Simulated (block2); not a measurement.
# DMRG/STO-3G run of NBrO (SMILES O=NBr)

What is the energy change on altering one bond length of NBrO at DMRG/STO-3G? 

The calculation is run with block2 0.5.4.

2 further runs of the same task are left out: 1 that didn't finish, 1 set aside as unsound or not needed. Runs told in other sessions of the task aren't counted.

## Step 1: The structure to begin with

NBrO has 3 atoms, charge 0, and is taken as a singlet. As SMILES, `O=NBr`. The shape is that of a PBE0-D4/def2-TZVP optimisation.

Bond lengths: O1–N2 1.126 Å, N2–Br3 2.117 Å. Angles: O1–N2–Br3 114.9°.

## Step 2: The energy at DMRG/STO-3G

mol.xyz

```xyz
3
BrNO
O      0.941780    -0.646800     0.448530
N     -0.044940    -0.636480    -0.092930
Br    -0.896840     1.283280    -0.355590
```

job.py

```python
import numpy as np
from pyscf import cc, dft, gto, mcscf, mp, scf
from pyblock2._pyscf.ao2mo import integrals as itg
from pyblock2.driver.core import DMRGDriver, SymmetryTypes

mol = gto.M(atom="mol.xyz", basis="sto-3g", charge=0, verbose=4, max_memory=2000)
print("basis functions = %d" % (mol.nao))
mf = scf.RHF(mol)
mf.conv_tol = 1e-10
mf.max_cycle = 200
mf.kernel()
if not mf.converged:
    mf = mf.newton().run(mf.mo_coeff, mf.mo_occ)
print("E(SCF) = %.10f" % (mf.e_tot))
# single-reference ladder for comparison
ref = mf
pt = mp.MP2(ref, frozen=11).run()
mycc = cc.CCSD(ref, frozen=11)
mycc.max_cycle = 150
mycc.kernel()
print(f"MP2 total energy = {pt.e_tot:.10f}")
if mycc.converged:
    print("CCSD total energy = %.10f" % (mycc.e_tot))
    print("CCSD(T) total energy = %.10f" % (mycc.e_tot + mycc.ccsd_t()))
    print(f"T1 diagnostic = {mycc.get_t1_diagnostic():.4f}")
# a few density functionals on the same geometry and basis
ks = dft.RKS(mol, xc="m06l").set(conv_tol=1e-9, verbose=3).run()
if ks.converged:
    print(f"E(M06-L) = {ks.e_tot:.8f}")
ks = dft.RKS(mol, xc="tpssh").set(conv_tol=1e-9, verbose=3).run()
if ks.converged:
    print(f"E(TPSSh) = {ks.e_tot:.8f}")
ks = dft.RKS(mol, xc="tpss").set(conv_tol=1e-9, verbose=3).run()
if ks.converged:
    print("E(TPSS) = %.8f" % (ks.e_tot))
ks = dft.RKS(mol, xc="m062x").set(conv_tol=1e-9, verbose=3).run()
if ks.converged:
    print("E(M06-2X) = %.8f" % (ks.e_tot))
# CCSD natural orbitals
occ_no, mo = mcscf.addons.make_natural_orbitals(cc.CCSD(mf, frozen=11).run())
mf.mo_coeff = mo
ncas, n_elec, spin, ecore, h1e, g2e, orb_sym = itg.get_rhf_integrals(mf, ncore=11, ncas=17, pg_symm=False, g2e_symm=1)
driver = DMRGDriver(scratch="./tmp", symm_type=SymmetryTypes.SU2, stack_mem=1500 << 20, n_threads=1)
# order the orbitals along the chain
idx = driver.orbital_reordering(h1e, g2e, method="gaopt")
print("orbital order:", idx.tolist())
h1e = h1e[np.ix_(idx, idx)]
g2e = g2e[np.ix_(idx, idx, idx, idx)]
orb_sym = np.array(orb_sym)[idx]
driver.initialize_system(n_sites=ncas, n_elec=n_elec, spin=spin, orb_sym=orb_sym)
mpo = driver.get_qc_mpo(h1e=h1e, g2e=g2e, ecore=ecore, iprint=1)
occs = np.array([1.7] * 14 + [0.3] * 3)[idx]
ket = driver.get_random_mps(tag="GS", bond_dim=75, nroots=1, occs=occs)
bond_dims = [75] * 2 + [150] * 3 + [300] * 4 + [600] * 2
noises = [0.001] * 2 + [0.0001] * 3 + [0.0001] * 4 + [1e-05] * 2 + [0]
thrds = [1e-08] * 11
e = driver.dmrg(mpo, ket, n_sweeps=17, tol=1e-07, bond_dims=bond_dims, noises=noises, thrds=thrds, iprint=2)
ms, dws, es = driver.get_dmrg_results()
print("discarded weight = %.3e" % (dws[-1]))
print(f"total energy = {e:.10f}")
# exact diagonalisation in the same space
ci = mcscf.CASCI(mf, 17, (14, 14))
ci.fix_spin_(ss=0)
ci.fcisolver.conv_tol = 1e-10
ci.fcisolver.max_cycle = 200
ci.kernel()
print(f"exact diagonalisation = {ci.e_tot:.10f}")
```

On the command line:

```sh
$ python job.py
```

Standard output:

```text
[INPUT] verbose = 4
[INPUT] num. atoms = 3
[INPUT] num. electrons = 50
[INPUT] charge = 0
[INPUT] spin (= nelec alpha-beta = 2S) = 0
[INPUT] symmetry False subgroup None
[INPUT] Mole.unit = angstrom
[INPUT] Symbol           X                Y                Z      unit          X                Y                Z       unit  Magmom
[INPUT]  1 O      0.941780000000  -0.646800000000   0.448530000000 AA    1.779706269593  -1.222274857369   0.847598858651 Bohr   0.0
[INPUT]  2 N     -0.044940000000  -0.636480000000  -0.092930000000 AA   -0.084924292038  -1.202772883763  -0.175612248756 Bohr   0.0
[INPUT]  3 Br    -0.896840000000   1.283280000000  -0.355590000000 AA   -1.694781977555   2.425047741132  -0.671967712634 Bohr   0.0

nuclear repulsion = 140.795785586863
number of shells = 14
number of NR pGTOs = 84
number of NR cGTOs = 28
basis = sto-3g
ecp = {}
CPU time:         0.64
basis functions = 28

******** <class 'pyscf.scf.hf.RHF'> ********
method = RHF
initial guess = minao
damping factor = 0
level_shift factor = 0
DIIS = <class 'pyscf.scf.diis.CDIIS'>
diis_start_cycle = 1
diis_space = 8
diis_damp = 0
SCF conv_tol = 1e-10
SCF conv_tol_grad = None
SCF max_cycles = 200
direct_scf = True
direct_scf_tol = 1e-13
chkfile to save SCF result = tmpqc2mkmfr
max_memory 2000 MB (current use 108 MB)
Set gradient conv threshold to 1e-05
Initial guess from minao.
init E= -2668.65584799388
  HOMO = -0.418484188675697  LUMO = -0.0770083250486222  gap/eV = 9.29203
cycle= 1 E= -2671.9769085678  delta_E= -3.32  |g|= 0.384  |ddm|=  2.7
  HOMO = -0.168235677323044  LUMO = -0.0320062591406892  gap/eV = 3.70699
cycle= 2 E= -2672.0924440892  delta_E= -0.116  |g|= 0.274  |ddm|= 1.84
  HOMO = -0.265330057203689  LUMO = 0.118866423351623  gap/eV = 10.45452
cycle= 3 E= -2672.13434278887  delta_E= -0.0419  |g|= 0.061  |ddm|= 0.579
  HOMO = -0.289843062590836  LUMO = 0.159116631217032  gap/eV = 12.21682
cycle= 4 E= -2672.14081479044  delta_E= -0.00647  |g|= 0.0316  |ddm|= 0.298
  HOMO = -0.294525093696119  LUMO = 0.176923532854255  gap/eV = 12.82877
cycle= 5 E= -2672.14233542733  delta_E= -0.00152  |g|= 0.0157  |ddm|= 0.148
  HOMO = -0.291584376659439  LUMO = 0.172288927813911  gap/eV = 12.62264
cycle= 6 E= -2672.14255720986  delta_E= -0.000222  |g|= 0.00366  |ddm|= 0.0645
  HOMO = -0.292301134403523  LUMO = 0.174957290290101  gap/eV = 12.71475
cycle= 7 E= -2672.1425682729  delta_E= -1.11e-05  |g|= 0.00156  |ddm|= 0.00955
  HOMO = -0.292504921652207  LUMO = 0.174757598536257  gap/eV = 12.71486
cycle= 8 E= -2672.14257074462  delta_E= -2.47e-06  |g|= 0.000275  |ddm|= 0.00635
  HOMO = -0.292439108257846  LUMO = 0.174701092038072  gap/eV = 12.71153
cycle= 9 E= -2672.14257085483  delta_E= -1.1e-07  |g|= 4.41e-05  |ddm|= 0.0016
  HOMO = -0.29246014479187  LUMO = 0.174722305510366  gap/eV = 12.71268
cycle= 10 E= -2672.14257085641  delta_E= -1.58e-09  |g|= 1.3e-05  |ddm|= 0.00017
  HOMO = -0.292457312327205  LUMO = 0.174716909514591  gap/eV = 12.71246
cycle= 11 E= -2672.1425708567  delta_E= -2.92e-10  |g|= 2.25e-06  |ddm|= 8.41e-05
  HOMO = -0.292457563466205  LUMO = 0.174716657195895  gap/eV = 12.71246
cycle= 12 E= -2672.14257085671  delta_E= -8.19e-12  |g|= 5.37e-07  |ddm|= 1.2e-05
  HOMO = -0.292457587180341  LUMO = 0.174716656945131  gap/eV = 12.71246
Extra cycle  E= -2672.14257085671  delta_E= 9.09e-13  |g|= 2.96e-07  |ddm|= 1.98e-06
converged SCF energy = -2672.14257085671
E(SCF) = -2672.1425708567

******** <class 'pyscf.mp.mp2.RMP2'> ********
nocc = 14, nmo = 17
frozen orbitals 11
max_memory 2000 MB (current use 123 MB)
E(RMP2) = -2672.29040172016  E_corr = -0.14783086345285
E(SCS-RMP2) = -2672.29241717802  E_corr = -0.14984632131487
E_corr(same-spin) = -0.0317892863406341
E_corr(oppo-spin) = -0.116041577112216

******** <class 'pyscf.cc.ccsd.CCSD'> ********
CC2 = 0
CCSD nocc = 14, nmo = 17
frozen orbitals 11
max_cycle = 150
direct = 0
conv_tol = 1e-07
conv_tol_normt = 1e-05
diis_space = 6
diis_start_cycle = 0
diis_start_energy_diff = 1e+09
max_memory 2000 MB (current use 123 MB)
Init t2, MP2 energy = -2672.29040172024  E_corr(MP2) -0.147830863534597
Init E_corr(CCSD) = -0.14783086353468
cycle = 1  E_corr(CCSD) = -0.152910123561939  dE = -0.00507926003  norm(t1,t2) = 0.0823245
cycle = 2  E_corr(CCSD) = -0.162626050092854  dE = -0.00971592653  norm(t1,t2) = 0.0328536
cycle = 3  E_corr(CCSD) = -0.163496049567374  dE = -0.000869999475  norm(t1,t2) = 0.0159951
cycle = 4  E_corr(CCSD) = -0.166009095518517  dE = -0.00251304595  norm(t1,t2) = 0.00757404
cycle = 5  E_corr(CCSD) = -0.166014383459739  dE = -5.28794122e-06  norm(t1,t2) = 0.00138955
cycle = 6  E_corr(CCSD) = -0.165993944469581  dE = 2.04389902e-05  norm(t1,t2) = 0.000541213
cycle = 7  E_corr(CCSD) = -0.165986207472503  dE = 7.73699708e-06  norm(t1,t2) = 0.000248872
cycle = 8  E_corr(CCSD) = -0.165979980324358  dE = 6.22714815e-06  norm(t1,t2) = 0.000107456
cycle = 9  E_corr(CCSD) = -0.165979205765278  dE = 7.7455908e-07  norm(t1,t2) = 5.22778e-05
cycle = 10  E_corr(CCSD) = -0.165978569966797  dE = 6.35798481e-07  norm(t1,t2) = 2.07803e-05
cycle = 11  E_corr(CCSD) = -0.165979190657704  dE = -6.20690907e-07  norm(t1,t2) = 7.41644e-06
cycle = 12  E_corr(CCSD) = -0.165979121605534  dE = 6.90521693e-08  norm(t1,t2) = 2.7131e-06
CCSD converged
E(CCSD) = -2672.308549978314  E_corr = -0.1659791216055343
MP2 total energy = -2672.2904017202
CCSD total energy = -2672.3085499783
CCSD(T) correction = -0.00772850066381056
CCSD(T) total energy = -2672.3162784790
T1 diagnostic = 0.0146
radial grids:
    Treutler-Ahlrichs [JCP 102, 346 (1995); DOI:10.1063/1.469408] (M4) radial grids

[... 68 lines left out ...]
CCSD converged
[... 61 lines left out ...]
 --> Site =    3-   4 .. Mmps =   75 Ndav =  22 E =  -2672.0750353909 Error = 5.20e-11 FLOPS = 3.13e+09 Tdav = 0.12 T = 0.17
[... 5 lines left out ...]
 --> Site =    9-  10 .. Mmps =   75 Ndav =   8 E =  -2672.3148974684 Error = 3.59e-11 FLOPS = 2.66e+09 Tdav = 0.03 T = 0.17
[... 5 lines left out ...]
 --> Site =   15-  16 .. Mmps =   33 Ndav =   2 E =  -2672.3150062255 Error = 4.01e-20 FLOPS = 5.33e+08 Tdav = 0.00 T = 0.01
[... 14 lines left out ...]
 <-- Site =   10-  11 .. Mmps =   75 Ndav =   1 E =  -2672.3150062281 Error = 1.42e-12 FLOPS = 2.87e+09 Tdav = 0.01 T = 0.16
[... 5 lines left out ...]
 <-- Site =    4-   5 .. Mmps =   75 Ndav =  11 E =  -2672.3181815905 Error = 8.90e-06 FLOPS = 3.60e+09 Tdav = 0.15 T = 0.27
[... 14 lines left out ...]
 --> Site =    1-   2 .. Mmps =   10 Ndav =   1 E =  -2672.3191779680 Error = 0.00e+00 FLOPS = 9.96e+08 Tdav = 0.00 T = 0.03
[... 5 lines left out ...]
 --> Site =    7-   8 .. Mmps =  150 Ndav =   4 E =  -2672.3192362396 Error = 1.58e-09 FLOPS = 3.96e+09 Tdav = 0.30 T = 1.22
[... 5 lines left out ...]
 --> Site =   13-  14 .. Mmps =  139 Ndav =   1 E =  -2672.3192362423 Error = 9.04e-20 FLOPS = 1.96e+09 Tdav = 0.00 T = 0.12
[... 14 lines left out ...]
 <-- Site =   12-  13 .. Mmps =   73 Ndav =   1 E =  -2672.3192362423 Error = 5.03e-21 FLOPS = 2.38e+09 Tdav = 0.01 T = 0.12
[... 5 lines left out ...]
 <-- Site =    6-   7 .. Mmps =  150 Ndav =   2 E =  -2672.3192362603 Error = 3.71e-09 FLOPS = 4.05e+09 Tdav = 0.25 T = 0.86
[... 5 lines left out ...]
 <-- Site =    0-   1 .. Mmps =   56 Ndav =   1 E =  -2672.3192365952 Error = 2.44e-20 FLOPS = 6.53e+08 Tdav = 0.00 T = 0.02
[... 14 lines left out ...]
 --> Site =    5-   6 .. Mmps =  150 Ndav =   2 E =  -2672.3192366772 Error = 5.14e-08 FLOPS = 3.97e+09 Tdav = 0.16 T = 0.59
[... 5 lines left out ...]
 --> Site =   11-  12 .. Mmps =  150 Ndav =   1 E =  -2672.3192366013 Error = 2.46e-15 FLOPS = 3.07e+09 Tdav = 0.01 T = 0.26
[... 14 lines left out ...]
 <-- Site =   14-  15 .. Mmps =   10 Ndav =   1 E =  -2672.3192366013 Error = 0.00e+00 FLOPS = 1.36e+09 Tdav = 0.00 T = 0.06
[... 5 lines left out ...]
 <-- Site =    8-   9 .. Mmps =  300 Ndav =   1 E =  -2672.3192366013 Error = 8.50e-16 FLOPS = 3.93e+09 Tdav = 0.26 T = 2.78
[... 5 lines left out ...]
 <-- Site =    2-   3 .. Mmps =  300 Ndav =   1 E =  -2672.3192367027 Error = 1.35e-19 FLOPS = 2.11e+09 Tdav = 0.02 T = 0.43
[... 14 lines left out ...]
 --> Site =    3-   4 .. Mmps =  110 Ndav =   1 E =  -2672.3192367027 Error = 0.00e+00 FLOPS = 3.10e+09 Tdav = 0.04 T = 0.39
[... 5 lines left out ...]
 --> Site =    9-  10 .. Mmps =  300 Ndav =   1 E =  -2672.3192367026 Error = 1.08e-14 FLOPS = 4.14e+09 Tdav = 0.32 T = 2.16
[... 5 lines left out ...]
 --> Site =   15-  16 .. Mmps =   17 Ndav =   1 E =  -2672.3192367025 Error = 4.89e-20 FLOPS = 2.03e+08 Tdav = 0.00 T = 0.01
[... 14 lines left out ...]
 <-- Site =   10-  11 .. Mmps =  286 Ndav =   1 E =  -2672.3192367025 Error = 1.56e-19 FLOPS = 3.82e+09 Tdav = 0.15 T = 0.96
[... 5 lines left out ...]
 <-- Site =    4-   5 .. Mmps =  300 Ndav =   1 E =  -2672.3192367024 Error = 3.86e-10 FLOPS = 3.63e+09 Tdav = 0.10 T = 1.02
[... 14 lines left out ...]
 --> Site =    1-   2 .. Mmps =   10 Ndav =   1 E =  -2672.3192367024 Error = 0.00e+00 FLOPS = 1.29e+09 Tdav = 0.01 T = 0.16
[... 5 lines left out ...]
 --> Site =    7-   8 .. Mmps =  300 Ndav =   1 E =  -2672.3192367023 Error = 9.65e-12 FLOPS = 4.26e+09 Tdav = 0.76 T = 6.02
[... 5 lines left out ...]
 --> Site =   13-  14 .. Mmps =  181 Ndav =   1 E =  -2672.3192367023 Error = 7.67e-20 FLOPS = 2.16e+09 Tdav = 0.01 T = 0.46
[... 14 lines left out ...]
 <-- Site =   12-  13 .. Mmps =   80 Ndav =   1 E =  -2672.3192367023 Error = 4.21e-20 FLOPS = 2.77e+09 Tdav = 0.02 T = 0.37
[... 5 lines left out ...]
 <-- Site =    6-   7 .. Mmps =  600 Ndav =   1 E =  -2672.3192367023 Error = 5.05e-16 FLOPS = 4.18e+09 Tdav = 1.18 T = 8.73
 <-- Site =    5-   6 .. Mmps =  600 Ndav =   1 E =  -2672.3192367023 Error = 1.14e-14 FLOPS = 3.97e+09 Tdav = 0.62 T = 7.08
 <-- Site =    4-   5 .. Mmps =  600 Ndav =   1 E =  -2672.3192367023 Error = 1.82e-14 FLOPS = 3.61e+09 Tdav = 0.27 T = 4.42
 <-- Site =    3-   4 .. Mmps =  600 Ndav =   1 E =  -2672.3192367023 Error = 3.55e-19 FLOPS = 3.11e+09 Tdav = 0.13 T = 3.17
 <-- Site =    2-   3 .. Mmps =  312 Ndav =   1 E =  -2672.3192367023 Error = 1.05e-19 FLOPS = 2.18e+09 Tdav = 0.07 T = 2.21
 <-- Site =    1-   2 .. Mmps =  111 Ndav =   1 E =  -2672.3192367023 Error = 3.17e-20 FLOPS = 1.24e+09 Tdav = 0.01 T = 0.64
 <-- Site =    0-   1 .. Mmps =   55 Ndav =   1 E =  -2672.3192367023 Error = 2.10e-20 FLOPS = 6.61e+08 Tdav = 0.00 T = 0.04
[... 4 lines left out ...]
 | data = 552 MB | cpsd = 424 MB | Tasync = 0.000
 | Trot = 14.117 | Tctr = 0.001 | Tint = 0.001 | Tmid = 0.000 | Tdctr = 0.003 | Tdiag = 0.041 | Tinfo = 0.014
 | Teff = 25.461 | Tprt = 4.371 | Teig = 5.237 | Tblk = 36.617 | Tmve = 15.808 | Tdm = 0.215 | Tsplt = 0.933 | Tsvd = 0.000 | Torth = 0.000

Sweep =   10 | Direction =  forward | Bond dimension =  600 | Noise =  1.00e-05 | Dav threshold =  1.00e-08
 --> Site =    0-   1 .. Mmps =    3 Ndav =   1 E =  -2672.3192367023 Error = 0.00e+00 FLOPS = 6.11e+08 Tdav = 0.00 T = 0.00
 --> Site =    1-   2 .. Mmps =   10 Ndav =   1 E =  -2672.3192367023 Error = 0.00e+00 FLOPS = 1.35e+09 Tdav = 0.01 T = 0.16
 --> Site =    2-   3 .. Mmps =   35 Ndav =   1 E =  -2672.3192367023 Error = 0.00e+00 FLOPS = 2.17e+09 Tdav = 0.07 T = 0.76
 --> Site =    3-   4 .. Mmps =  110 Ndav =   1 E =  -2672.3192367023 Error = 0.00e+00 FLOPS = 3.13e+09 Tdav = 0.13 T = 1.25
 --> Site =    4-   5 .. Mmps =  290 Ndav =   1 E =  -2672.3192367023 Error = 1.58e-20 FLOPS = 3.60e+09 Tdav = 0.27 T = 1.83
 --> Site =    5-   6 .. Mmps =  563 Ndav =   1 E =  -2672.3192367023 Error = 1.21e-19 FLOPS = 4.00e+09 Tdav = 0.62 T = 3.09
 --> Site =    6-   7 .. Mmps =  600 Ndav =   1 E =  -2672.3192367023 Error = 5.02e-16 FLOPS = 4.16e+09 Tdav = 1.54 T = 7.16
 --> Site =    7-   8 .. Mmps =  600 Ndav =   1 E =  -2672.3192367023 Error = 7.74e-16 FLOPS = 4.26e+09 Tdav = 2.65 T = 19.27
 --> Site =    8-   9 .. Mmps =  600 Ndav =   1 E =  -2672.3192367023 Error = 2.98e-17 FLOPS = 4.23e+09 Tdav = 2.02 T = 18.72
 --> Site =    9-  10 .. Mmps =  600 Ndav =   1 E =  -2672.3192367023 Error = 4.82e-18 FLOPS = 4.13e+09 Tdav = 0.97 T = 8.24
 --> Site =   10-  11 .. Mmps =  571 Ndav =   1 E =  -2672.3192367023 Error = 4.69e-19 FLOPS = 3.93e+09 Tdav = 0.46 T = 5.69
 --> Site =   11-  12 .. Mmps =  445 Ndav =   1 E =  -2672.3192367023 Error = 2.83e-19 FLOPS = 3.50e+09 Tdav = 0.20 T = 3.91
 --> Site =   12-  13 .. Mmps =  342 Ndav =   1 E =  -2672.3192367023 Error = 1.37e-19 FLOPS = 3.11e+09 Tdav = 0.05 T = 1.94
 --> Site =   13-  14 .. Mmps =  181 Ndav =   1 E =  -2672.3192367023 Error = 7.39e-20 FLOPS = 2.22e+09 Tdav = 0.02 T = 0.71
 --> Site =   14-  15 .. Mmps =   71 Ndav =   1 E =  -2672.3192367023 Error = 2.78e-20 FLOPS = 1.47e+09 Tdav = 0.00 T = 0.18
 --> Site =   15-  16 .. Mmps =   20 Ndav =   1 E =  -2672.3192367023 Error = 3.85e-21 FLOPS = 3.72e+08 Tdav = 0.00 T = 0.01
Time elapsed =    238.966 | E =   -2672.3192367023 | DE = -6.11e-12 | DW = 7.74044e-16
Time sweep =       72.928 | 34.4 GFLOP/SWP
 | Dmem = 119 MB (1%) | Imem = 61.7 KB (97%) | Hmem = 2.60 GB | Wmem = 740 KB | Pmem = 14.0 MB
 | Tread = 1.432 | Twrite = 0.797 | Tfpread = 1.430 | Tfpwrite = 0.794 | Tmporead = 0.000
 | data = 602 MB | cpsd = 455 MB | Tasync = 0.000
 | Trot = 15.300 | Tctr = 0.013 | Tint = 0.001 | Tmid = 0.000 | Tdctr = 0.751 | Tdiag = 0.054 | Tinfo = 0.041
 | Teff = 39.030 | Tprt = 5.239 | Teig = 8.995 | Tblk = 55.550 | Tmve = 17.376 | Tdm = 0.297 | Tsplt = 0.900 | Tsvd = 0.000 | Torth = 0.000

Sweep =   11 | Direction = backward | Bond dimension =  600 | Noise =  0.00e+00 | Dav threshold =  1.00e-08
 <-- Site =   15-  16 .. Mmps =    3 Ndav =   1 E =  -2672.3192367023 Error = 0.00e+00 FLOPS = 3.85e+08 Tdav = 0.00 T = 0.00
 <-- Site =   14-  15 .. Mmps =   10 Ndav =   1 E =  -2672.3192367023 Error = 0.00e+00 FLOPS = 1.48e+09 Tdav = 0.00 T = 0.08
 <-- Site =   13-  14 .. Mmps =   30 Ndav =   1 E =  -2672.3192367023 Error = 2.04e-22 FLOPS = 2.11e+09 Tdav = 0.02 T = 0.27
 <-- Site =   12-  13 .. Mmps =   62 Ndav =   1 E =  -2672.3192367023 Error = 1.83e-20 FLOPS = 2.97e+09 Tdav = 0.06 T = 0.70
 <-- Site =   11-  12 .. Mmps =  101 Ndav =   1 E =  -2672.3192367023 Error = 5.62e-21 FLOPS = 3.49e+09 Tdav = 0.19 T = 1.56
 <-- Site =   10-  11 .. Mmps =  148 Ndav =   1 E =  -2672.3192367023 Error = 1.07e-20 FLOPS = 3.93e+09 Tdav = 0.42 T = 2.35
 <-- Site =    9-  10 .. Mmps =  176 Ndav =   1 E =  -2672.3192367023 Error = 2.25e-20 FLOPS = 4.09e+09 Tdav = 0.80 T = 3.26
 <-- Site =    8-   9 .. Mmps =  201 Ndav =   1 E =  -2672.3192367023 Error = 1.00e-19 FLOPS = 4.13e+09 Tdav = 1.26 T = 13.20
 <-- Site =    7-   8 .. Mmps =  251 Ndav =   1 E =  -2672.3192367023 Error = 1.30e-19 FLOPS = 4.16e+09 Tdav = 1.31 T = 5.97
 <-- Site =    6-   7 .. Mmps =  318 Ndav =   1 E =  -2672.3192367023 Error = 1.27e-19 FLOPS = 4.13e+09 Tdav = 0.84 T = 3.31
 <-- Site =    5-   6 .. Mmps =  294 Ndav =   1 E =  -2672.3192367023 Error = 1.25e-19 FLOPS = 4.14e+09 Tdav = 0.41 T = 1.79
 <-- Site =    4-   5 .. Mmps =  229 Ndav =   1 E =  -2672.3192367023 Error = 1.33e-19 FLOPS = 3.89e+09 Tdav = 0.14 T = 0.99
 <-- Site =    3-   4 .. Mmps =  183 Ndav =   1 E =  -2672.3192367023 Error = 1.04e-19 FLOPS = 3.25e+09 Tdav = 0.03 T = 0.42
 <-- Site =    2-   3 .. Mmps =  104 Ndav =   1 E =  -2672.3192367023 Error = 8.54e-20 FLOPS = 2.13e+09 Tdav = 0.01 T = 0.19
 <-- Site =    1-   2 .. Mmps =   62 Ndav =   1 E =  -2672.3192367023 Error = 3.02e-20 FLOPS = 1.29e+09 Tdav = 0.00 T = 0.06
 <-- Site =    0-   1 .. Mmps =   30 Ndav =   1 E =  -2672.3192367023 Error = 1.96e-21 FLOPS = 4.04e+08 Tdav = 0.00 T = 0.01
Time elapsed =    273.123 | E =   -2672.3192367023 | DE = 2.25e-12 | DW = 1.32792e-19
Time sweep =       34.156 | 20.8 GFLOP/SWP
 | Dmem = 116 MB (0%) | Imem = 61.7 KB (97%) | Hmem = 1.53 GB | Wmem = 484 KB | Pmem = 0 B
 | Tread = 0.766 | Twrite = 0.134 | Tfpread = 0.765 | Tfpwrite = 0.132 | Tmporead = 0.000
 | data = 110 MB | cpsd = 83.0 MB | Tasync = 0.000
 | Trot = 1.537 | Tctr = 0.001 | Tint = 0.001 | Tmid = 0.000 | Tdctr = 0.002 | Tdiag = 0.042 | Tinfo = 0.011
 | Teff = 25.353 | Tprt = 0.000 | Teig = 5.494 | Tblk = 32.372 | Tmve = 1.783 | Tdm = 0.008 | Tsplt = 0.113 | Tsvd = 0.000 | Torth = 0.000

discarded weight = 1.328e-19
total energy = -2672.3192367023

******** <class 'pyscf.mcscf.casci.CASCI'> ********
CAS (14e+14e, 17o), ncore = 11, nvir = 0
natorb = False
canonicalization = True
sorting_mo_energy = False
max_memory 2000 MB (current use 451 MB)
******** <class 'pyscf.fci.addons.SpinPenaltyFCISolver'> ********
max. cycles = 200
conv_tol = 1e-10
davidson only = True
linear dependence = 1e-12
level shift = 0.001
max iter space = 12
max_memory 2000 MB
nroots = 1
pspace_size = 400
spin = None
Density matrix diagonal elements [1.99999998 1.99999998 1.99999969 1.99999916 1.99999941 1.99964014
 1.99953936 1.99755507 1.97707636 1.98965243 1.97357134 1.97280217
 1.91943186 1.86134542 0.17044475 0.11316189 0.025781  ]
CASCI converged
CASCI E = -2672.31923670395  E(CI) = -229.728839947851  S^2 = 0.0000000
exact diagonalisation = -2672.3192367039
```

It took 5.7 min on 1 thread of Arm Neoverse V1, shared host; peak memory 3.1 GiB.

[end of part 1 of 2]
